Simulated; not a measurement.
**CdPbS2: the effect of functional**

The system is CdPbS2.

```
Pb Cd S
1.0
     1.99766    1.15335    6.48740
    -1.99766    1.15335    6.48740
     0.00000   -2.30670    6.48740
Pb Cd S
1 1 2
Cartesian
  0.0000 0.0000 9.7311
  0.0000 0.0000 0.0000
  0.0000 0.0000 5.0353
  0.0000 0.0000 14.4269
```

The cell comes from a database or a generator and needn't be the stable form of this composition.

The cell isn't the ideal one: volume scaled by 0.94.

Alike in all runs:

| Property | Result |
| --- | --- |
| Program | unnamed code |
| Task | single point |
| Potentials or basis | all-electron LAPW, scalar-relativistic |
| Cutoff | 193 eV (chosen from the basis error) |
| Basis error allowed | 0.002 eV/atom |
| k mesh | 8 × 8 × 8 |
| Occupations | fermi-dirac, width 0.05 eV |
| Spin | no spin polarisation |

```tsv
functional	gap on the mesh (eV)	pressure (GPa)	largest force (eV/Å)
LDA	0.69	-1.9	0.09
PBEsol	?	?	?
r2SCAN	1.14	2.9	0.02
```

Problem. What does the run with functional PBEsol give?

Solution. gap on the mesh 0.77 eV; pressure 0.4 GPa; largest force 0.06 eV/Å.

Caveats: spin-orbit coupling is left out, which as a rule narrows the gap of such compounds by several tenths of an eV.

A k mesh can miss the band edges.

Wall time of the runs with 4 atoms in the input: PBEsol single point, 12 s; LDA single point, 13 s; r2SCAN single point, 16 s. They ran on 2 threads of Intel Xeon 6975P-C (Granite Rapids). Each time covers all that its run computed. The hosts were shared, and the program was a development build.
